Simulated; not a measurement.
# Rb2NaYF6: normal modes, part 3 of 3

This session takes Rb2NaYF6 and sets out to relax the cell and get the zone-centre phonons.

DFT PBE, scalar-relativistic, plane waves, PAW. The steps go on from the part before.

## Step 4: Zero of the scan

Input file input.yaml:

```yaml
crystal:
  lattice:
    - [0.0, 4.5023761834, 4.5023761834]
    - [4.5023761834, 0.0, 4.5023761834]
    - [4.5023761834, 4.5023761834, 0.0]
  atoms:
    - { symbol: Rb, position: [0.25, 0.25, 0.25] }
    - { symbol: Rb, position: [0.75, 0.75, 0.75] }
    - { symbol: Na, position: [0.5, 0.5, 0.5] }
    - { symbol: "Y", position: [0.0, 0.0, 0.0] }
    - { symbol: F, position: [0.7581989008, 0.2418010992, 0.2418010992] }
    - { symbol: F, position: [0.2418010992, 0.7581989008, 0.2418010992] }
    - { symbol: F, position: [0.2418010992, 0.7581989008, 0.7581989008] }
    - { symbol: F, position: [0.7581989008, 0.2418010992, 0.7581989008] }
    - { symbol: F, position: [0.2418010992, 0.2418010992, 0.7581989008] }
    - { symbol: F, position: [0.7581989008, 0.7581989008, 0.2418010992] }
basis:
  ecutwfc: 420
kpoints:
  mp_grid: { grid: [6, 6, 6] }
hamiltonian:
  xc: pbe
scf:
  occupations: { method: gaussian, width: 0.05 }
output:
  forces: true
  stress: true
  eigenvalues: true
```

Command:

```
$ dft run input.yaml --threads 2 --pin off --max-ram 5120MiB --backend cpu --events-out ev --progress --plain --runs-dir out
```

The log of the run:

```text
Warning: RAYON_NUM_THREADS=2 ignored (pool sized by the plan → 2); use --threads N
Engine: dft, aarch64-unknown-linux-gnu
Pseudopotentials: kind: paw
Pseudopotential: Rb, paw, valence charge 9, recommended cutoff 420 eV (normal), Rb.paw
Pseudopotential: Na, paw, valence charge 9, recommended cutoff 420 eV (normal), Na.paw
Pseudopotential: Y, paw, valence charge 11, recommended cutoff 420 eV (normal), Y.paw
Pseudopotential: F, paw, valence charge 7, recommended cutoff 420 eV (normal), F.paw
Functional definition: PBE
  parameter kappa = 0.804
  parameter beta = 0.06672455060314922
  exchange = pbe_x(kappa = kappa, mu = beta*pi^2/3)
  correlation = pbe_c(beta = beta)
Crystal: 10 atoms, lattice volume = 182.539 Å³
Basis set: ecut = 420 eV, 3527 PW (Γ), exchange–correlation on 90×90×90 points (8 copies of the dense FFT grid, shifted against one another)
Bands: 50, of which v1, the nominal top of the filled ones, is band 40 counted from 1 (39 counted from 0)
Symmetry: 48 space group operations
Space group: Fm-3m (ITA 225), of the structure as read, at distance tolerance 5.7e-5 Å
k-points: 16 of 216
Non-local potential: Rb, projectors of the file, l = 0: 3, l = 1: 2, l = 2: 2
Non-local potential: Na, projectors of the file, l = 0: 3, l = 1: 2, l = 2: 1
Non-local potential: Y, projectors of the file, l = 0: 3, l = 1: 2, l = 2: 2, l = 3: 1
Non-local potential: F, projectors of the file, l = 0: 2, l = 1: 2, l = 2: 1
PAW form: soft (Blöchl's): semilocal exchange-correlation on the pseudo side does not see the compensation charge
PAW one-centre angular grid: Rb, 110 points (default); XC on 64 Gauss nodes
PAW one-centre angular grid: Na, 110 points (default); XC on 64 Gauss nodes
PAW one-centre angular grid: Y, 590 points (default); XC on 64 Gauss nodes
PAW one-centre angular grid: F, 110 points (default); XC on 64 Gauss nodes
Initial density: superposition of atomic densities (neutral atoms: chi_scale 0, normalization atom), corrected by the library's trained network
Initial wavefunctions: pseudopotential atomic-orbital guess
Functional: x = pbe(κ = 0.804, μ = 0.2195149727645171), c = pbe(β = 0.06672455060314922)
SCF iter   1: F=—  HF=-16736.556601 eV  |F-HF|=—  |Δ(HF+E_count)|=         —  Δρ=4.06e-4  dr2=7.90e-5  ethr=1.77e-3  ⟨swp⟩=7.9  Hψ=3660  notcnv=0  defer=5
preconditioner: auto → Resta (q_TF=auto, 2.378 Å⁻¹)  ε∞=2.8  [insulator: Δε(μ)=6.487 eV  Ē_g=17.945 eV  σ=0.050 eV  W_gap=1.00  n_scr=50 (ndim 8)  ℏωp=24.0 eV  f_vac=0.095  D(μ)=0.00/eV (n_scr^D=0)  ε∞_Penn≈2.8]
SCF iter   2: F=—  HF=-16736.557706 eV  |F-HF|=—  |Δ(HF+E_count)|=   1.11e-3  Δρ=2.30e-4  dr2=4.16e-5  ethr=9.88e-8  ⟨swp⟩=3.0  Hψ=2074  notcnv=0  defer=12
SCF iter   3: F=—  HF=-16736.557925 eV  |F-HF|=—  |Δ(HF+E_count)|=   2.19e-4  Δρ=2.00e-4  dr2=4.40e-5  ethr=5.20e-8  ⟨swp⟩=2.0  Hψ=1371  notcnv=0  defer=4
automatic band count: iteration 3 solves 49 bands in place of 50: the levels show a gap, and the empty bands left out lie too high to hold charge; the band table lists the bands solved (type scf.n_extra_bands for more)
SCF iter   4: F=—  HF=-16736.557916 eV  |F-HF|=—  |Δ(HF+E_count)|=   8.83e-6  Δρ=4.52e-5  dr2=2.46e-6  ethr=5.20e-8  ⟨swp⟩=2.0  Hψ=1035  notcnv=0  defer=4
iter 5 did not close the SCF: its close was put off for the readings that it lacked (scf_convergence_deferred on its scf_iter line)
SCF iter   5: F=-16736.557919 eV  HF=-16736.557919 eV  |F-HF|=6.12e-8  |Δ(HF+E_count)|=   2.72e-6  Δρ=6.05e-6  dr2=7.37e-8  ethr=3.07e-9  ⟨swp⟩=2.1  Hψ=1170  notcnv=0  defer=4
SCF iter   6: F=-16736.557919 eV  HF=-16736.557919 eV  |F-HF|=1.05e-9  |Δ(HF+E_count)|=   7.50e-8  Δρ=2.52e-6  dr2=7.23e-9  ethr=9.22e-11  ⟨swp⟩=5.8  Hψ=3189  notcnv=0
SCF 1 converged in 6 iterations: F = -16736.557919 eV  dr2 = 7.23e-9
SCF converged after 6 iterations
Free energy (F): -16736.557919 eV
Harris-Foulkes:  -16736.557919 eV  (|F-HF|=1.05e-9)
Internal energy: -16736.557919 eV  (E = F + TS)
E sigma→0 (E₀):  -16736.557919 eV
Fermi energy:    4.640438 eV
--- Per-component energies (eV) ---
  E_band       = -707.166061
  E_kinetic    = 2054.532823
  E_local      = -6909.226747  (includes V_loc(G=0)·N_el)
  E_nonlocal   = 950.482186
  E_hartree    = 2451.688330
  E_xc         = -958.114708
  E_vxc        = -1143.890057  (∫ρ·V_xc dr)
  E_paw        = -9526.967357  (= ΣΔE_a)
  E_vpaw       = -562.449716  (= ΣTr[D̂ρ^β])
  E_aug_tail   = 0.012318  (compensation charges beyond the density's cutoff)
  E_ewald      = -4798.964764
  E_smearing   = -0.000000  (= −TS)
  E_closure    = 0.000000  (closes the sum)
  Σ components = -16736.557919   (vs F -16736.557919, Δ=0.00e0)
--- Forces (eV/Å), atoms counted from 1 ---
  atom   1  Rb    -0.00000000     0.00000000     0.00000000
  atom   2  Rb    -0.00000000     0.00000000     0.00000000
  atom   3  Na     0.00000000     0.00000000    -0.00000000
  atom   4  Y     -0.00000000    -0.00000000    -0.00000000
  atom   5  F     -0.00038673    -0.00000000     0.00000000
  atom   6  F      0.00000000    -0.00038673    -0.00000000
  atom   7  F      0.00038673     0.00000000    -0.00000000
  atom   8  F     -0.00000000     0.00038673     0.00000000
  atom   9  F      0.00000000    -0.00000000    -0.00038673
  atom  10  F      0.00000000    -0.00000000     0.00038673
  max |Σ_I F_I| component: 3.89e-18 eV/Å
--- Stress (GPa, compression-positive) ---
        0.038502       0.000000      -0.000000
       -0.000000       0.038502      -0.000000
       -0.000000      -0.000000       0.038502
  P = ⅓ Tr σ = 0.0385 GPa (0.385 kbar)
--- Band table (eV; the first three rows and the last of 16) ---
  k-point 0: bands = ["-45.2550", "-36.5825", "-21.4895", "-21.4600", "-18.6558", "-18.6558", "-18.6558", "-17.7951", "-17.7254", "-17.7254", "-17.1704", "-17.1704", "-17.1704", "-15.5838", "-15.5838", "-15.5838", "-5.7067", "-5.7067", "-5.7067", "-5.5513", "-5.5513", "-5.5513", "-0.3320", "0.0409", "0.0409", "0.2651", "0.2651", "0.2651", "0.6296", "0.6296", "0.6296", "1.0036", "1.0036", "1.0036", "1.2214", "1.2214", "1.2214", "1.3940", "1.3940", "1.3940", "7.8865", "9.7684", "9.7684", "9.7684", "10.4983", "10.4983", "11.0915", "11.0915", "11.0915"]
  k-point 1: bands = ["-45.2550", "-36.5825", "-21.4872", "-21.4614", "-18.6548", "-18.6454", "-18.6454", "-17.8191", "-17.7669", "-17.7669", "-17.1380", "-17.1348", "-17.1348", "-15.5979", "-15.5881", "-15.5881", "-5.6909", "-5.6909", "-5.6748", "-5.5561", "-5.5561", "-5.5426", "-0.2677", "-0.0002", "-0.0002", "0.2243", "0.2818", "0.2818", "0.5729", "0.6940", "0.6940", "0.9573", "0.9573", "1.0256", "1.0979", "1.2028", "1.2028", "1.3575", "1.3575", "1.3693", "8.1744", "9.7859", "9.7871", "9.7871", "10.6562", "10.6562", "11.1274", "11.2515", "11.2515"]
  k-point 2: bands = ["-45.2550", "-36.5825", "-21.4810", "-21.4658", "-18.6524", "-18.6228", "-18.6228", "-17.8626", "-17.8415", "-17.8415", "-17.0771", "-17.0735", "-17.0735", "-15.6271", "-15.5970", "-15.5970", "-5.6516", "-5.6516", "-5.6040", "-5.5732", "-5.5732", "-5.5306", "-0.1313", "-0.0677", "-0.0677", "0.1887", "0.3300", "0.3300", "0.4558", "0.7877", "0.7877", "0.8097", "0.8874", "0.8874", "1.0835", "1.1702", "1.1702", "1.2690", "1.2690", "1.3081", "8.9242", "9.8239", "9.8239", "9.8574", "10.7711", "11.0747", "11.0747", "11.6066", "11.6066"]
  k-point 15: bands = ["-45.2550", "-36.5825", "-21.4753", "-21.4695", "-18.6581", "-18.6543", "-18.6364", "-17.8572", "-17.7715", "-17.7310", "-17.1695", "-17.1691", "-17.0748", "-15.6071", "-15.5832", "-15.5825", "-5.6361", "-5.6161", "-5.6139", "-5.5541", "-5.5138", "-5.4950", "-0.3957", "-0.0446", "0.0223", "0.1529", "0.2454", "0.4595", "0.6712", "0.7207", "0.7316", "0.8072", "0.8760", "0.9287", "0.9862", "1.0222", "1.0657", "1.0998", "1.1851", "1.3313", "9.8670", "9.8890", "9.9316", "10.2944", "10.6553", "11.0028", "11.0974", "11.6099", "12.2088"]
```

Run time: 4.3 s. Hardware: 2 threads of Arm Neoverse V1, shared host; peak memory 0.52 GiB.

The reference gives a free energy of -16736.5579 eV, pressure 0.04 GPa, largest force 0.000 eV/Å and gap on the mesh 6.49 eV.

## Step 5: Changing settings: ecutrho_ratio 6, hubbard.sites [{species: Y, l: d, u_eff: 3.0}], hubbard.double_counting amf, occupations.width 0.1

input.yaml: that of step 4 with these lines changed.

```diff
@@ -18,2 +18,3 @@
   ecutwfc: 420
+  ecutrho_ratio: 6
 kpoints:
@@ -22,7 +23,8 @@
   xc: pbe
+  hubbard: { sites: [{ species: "Y", l: d, u_eff: 3.0 }], double_counting: amf }
 scf:
-  occupations: { method: gaussian, width: 0.05 }
+  occupations: { method: gaussian, width: 0.1 }
 output:
   forces: true
+  eigenvalues: true
   stress: true
-  eigenvalues: true
```

Command:

```
$ dft run input.yaml --threads 2 --pin off --max-ram 5120MiB --backend cpu --events-out ev --progress --plain --runs-dir out
```

The log of the run, shortened:

```text
Warning: RAYON_NUM_THREADS=2 ignored (pool sized by the plan → 2); use --threads N
Rb: projections on atomic orbitals take those of the free atom [Ar 3d10] 4s2 4p6 5s1, of charge +0.00 (hamiltonian.pseudopotentials.projection_atoms); the dataset's partial waves leave at most 2.5e-6 of an orbital's norm unspanned inside its sphere
[...]
  atom   5  F      0.00187828    -0.00000000     0.00000000
  atom   6  F      0.00000000     0.00187828    -0.00000000
  atom   7  F     -0.00187828     0.00000000    -0.00000000
  atom   8  F     -0.00000000    -0.00187828     0.00000000
[...]
--- Stress (GPa, compression-positive) ---
        0.039732      -0.000000      -0.000000
        0.000000       0.039732      -0.000000
       -0.000000       0.000000       0.039732
  P = ⅓ Tr σ = 0.0397 GPa (0.397 kbar)
--- Band table (eV; the first three rows and the last of 16) ---
[...]
Occupation matrices written to <dir>
```

It took 7.4 s on 2 threads of Arm Neoverse V1, shared host; peak memory 0.66 GiB.

```
    run     ending                                              energy change  pressure (GPa)  gap (eV)  force (eV/Å)  cycles   time
 step 4  converged                                                          0             0.0      6.49          0.00       6  4.3 s
variant  converged  -1.1 meV/atom (σ→0) (U changed: no physical gain or loss)             0.0      6.49          0.00       9  7.4 s
```

Changing the numerical grids, Hubbard U and smearing moves the energy by -1.1 meV/atom (σ→0 values). The U term adds an energy of its own, so the shift says nothing about which run is better. Cost: 9 SCF cycles against 6, 7.4 s against 4.3 s.

## Step 6: Harmonic modes of this cell

input.yaml: that of step 4 with these lines changed.

```diff
@@ -25,4 +25,8 @@
 output:
-  forces: true
-  stress: true
   eigenvalues: true
+phonons:
+  method: fd
+  supercell: [1, 1, 1]
+  amplitude: 0.02
+  eigenvectors: true
+  dielectric: false
```

Command:

```
$ dft run input.yaml --threads 2 --pin off --max-ram 5120MiB --backend cpu --events-out ev --progress --plain --runs-dir out
```

The log of the run, shortened:

```text
Warning: RAYON_NUM_THREADS=2 ignored (pool sized by the plan → 2); use --threads N
[...]
[... 5 set-up lines as earlier in the session ...]
[...]
  ASR residual per site (eV/Å²): 1.90e-4 1.90e-4 7.87e-4 1.10e-3 3.94e-4 3.94e-4 3.94e-4 3.94e-4 3.94e-4 3.94e-4
  Γ frequencies (cm⁻¹): -49.38 -49.38 -49.38 0.00 0.00 0.00 56.50 56.50 56.50 56.85 56.85 56.85 95.62 95.62 95.62 172.08 172.08 172.08 196.71 196.71 196.71 210.48 210.48 210.48 366.40 366.40 393.12 393.12 393.12 472.72
  density of states and harmonic sums: on the 12×12×12 q-mesh, interpolated from the force constants of a 1×1×1 supercell (no non-analytic term)
  largest difference from the sums on the solved wave vectors: F 7.09e-1 eV, S 9.67e-4 and C_V 2.58e-4 eV/K
[...]
```

Wall time 94 s (2 threads of Arm Neoverse V1, shared host); peak memory 0.77 GiB.

Wavenumbers in cm⁻¹, from the file of eigenvectors (i: imaginary; no LO–TO term): 1: 49i, 2: 49i, 3: 49i, 4: 0, 5: 0, 6: 0, 7: 56, 8: 56, 9: 56, 10: 57, 11: 57, 12: 57, 13: 96, 14: 96, 15: 96, 16: 172, 17: 172, 18: 172, 19: 197, 20: 197, 21: 197, 22: 210, 23: 210, 24: 210, 25: 366, 26: 366, 27: 393, 28: 393, 29: 393, 30: 473. Three modes near zero are the rigid translations.

## Step 7: Outcome

This closing draws on all 3 parts. Changes of volume or cell count from the first structure of part 1.

| quantity | value |
| --- | --- |
| relaxed cell (conventional) | a = 9.005 Å, b = 9.005 Å, c = 9.005 Å, α = 90.00°, β = 90.00°, γ = 90.00° |
| space group (0.01 Å) | Fm-3m (No. 225) |
| volume | 18.25 Å³/atom |
| formation energy (elements from runs with the same settings, not shown) | -3.32 eV/atom |
| modes | 30 from 49i to 473 cm⁻¹ |
| step 5, run with ecutrho_ratio 6, hubbard.sites [{species: Y, l: d, u_eff: 3.0}], hubbard.double_counting amf, occupations.width 0.1 (against step 4) | -1.1 meV/atom |

**Reading.** The cell grew by 3.7 % in volume on relaxing. PBE usually gives cells somewhat too large. 3 modes are unstable at this geometry, the strongest at 49i cm⁻¹.
